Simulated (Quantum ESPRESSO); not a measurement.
**InAg under changes of volume**

One of the cells (20.797 Å³/atom); the others are scaled copies at fixed shape and fractional positions:

```
CELL_PARAMETERS angstrom
3.46479 0.00000 0.00000
0.00000 3.46479 0.00000
0.00000 0.00000 3.46479
ATOMIC_POSITIONS crystal
In 0.50000 0.50000 0.50000
Ag 0.00000 0.00000 0.00000
```

The cell comes from a database or a generator and needn't be the stable form of this composition.

| Quantity | Value |
| --- | --- |
| Program | Quantum ESPRESSO 7.5 |
| Functional | PBEsol |
| Potentials or basis | GBRV 1.5 PBEsol |
| Cutoff | 762 eV |
| Density cutoff | 6095 eV |
| k mesh | 8 × 8 × 8 |
| Occupations | fermi-dirac, width 0.05 eV |
| Spin | no spin polarisation |

```csv
volume (Å³/atom),energy over the lowest point (meV/atom),pressure (GPa)
19.549,2.43,1.4
19.965,0.00,-0.3
20.381,?,?
20.797,7.08,-3.0
21.213,15.44,-4.0
21.629,26.29,-4.9
22.045,39.32,-5.7
```

Question: What does the run at 20.381 Å³/atom give?

Answer: Energy over the lowest point 1.78 meV/atom; pressure -1.7 GPa.

Worked out: A Birch-Murnaghan fit of order 3 (a polynomial in V^(-2/3)) to the other rows has its minimum at 19.99 Å³/atom with B0 = V·E''(V) = 77 GPa and B' = 6.8. It gives 1.76 meV/atom at 20.381 Å³/atom, against the run's 1.78, and -dE/dV = -1.4 GPa, against -1.7.

Energies are extrapolated to zero smearing.

Timing: 7 timed runs behind this (PBEsol single point; inputs of 2 atoms) needed 15 to 17 s of wall time each (median 17 s), on 2 MPI ranks of Arm Neoverse V1. Launch command: `OMP_NUM_THREADS=1 mpirun -n 2 pw.x -nk 2 -in pw.in > pw.out`. The hosts were shared with other jobs, which can slow a run.
